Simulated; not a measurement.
**Nb2Ru under changes of volume**

One of the cells (16.906 Å³/atom); the others are scaled copies at fixed shape and fractional positions:

```
CELL_PARAMETERS angstrom
0.00000 2.32965 6.62219
1.64377 0.00000 6.62219
1.64377 2.32965 0.00000
ATOMIC_POSITIONS crystal
Ru 0.00000 0.00000 0.00000
Nb 0.66041 0.66041 0.33959
Nb 0.33959 0.33959 0.66041
```

The cell comes from a database or a generator and needn't be the stable form of this composition.

| Property | Result |
| --- | --- |
| Program | unnamed code |
| Functional | r2SCAN |
| Potentials or basis | built-in PAW |
| Cutoff | 500 eV (not typed: the program's choice for these potentials) |
| k mesh | 10 × 10 × 10 |
| Occupations | fermi-dirac, width 0.05 eV |
| Spin | no spin polarisation |

```tsv
volume (Å³/atom)	energy over the lowest point (meV/atom)	pressure (GPa)	largest force (eV/Å)
15.892	14.86	8.6	0.067
16.230	?	?	?
16.568	0.00	-1.1	0.066
16.906	6.99	-5.3	0.121
17.244	22.32	-9.0	0.170
17.582	45.16	-12.4	0.213
17.920	74.75	-15.5	0.251
```

What does the run at 16.230 Å³/atom give?

Energy over the lowest point 2.28 meV/atom; pressure 3.5 GPa; largest force 0.004 eV/Å.

Worked out: A Birch-Murnaghan fit of order 3 (a polynomial in V^(-2/3)) to the other rows has its minimum at 16.48 Å³/atom with B0 = V·E''(V) = 220 GPa and B' = 4.2 at fixed shape and positions, which overstates the stiffness. It gives 2.28 meV/atom at 16.230 Å³/atom, against the run's 2.28, and -dE/dV = 3.4 GPa, against 3.5.

Energies are extrapolated to zero smearing.

Caveats: the PAW data sets come from PBE, with cores solved anew for the run's functional, which leaves a small shift of forces and pressure.

Cost: 7 timed runs behind this (r2SCAN single point; inputs of 3 atoms) took 12 to 18 s of wall time each (median 15 s), on 2 threads of Arm Neoverse V1. Launch command: `dft run input.yaml --threads 2 --pin off --max-ram 5632MiB --backend cpu --events-out ev --progress --plain --runs-dir out`. The hosts were shared with other jobs. The program was a development build.
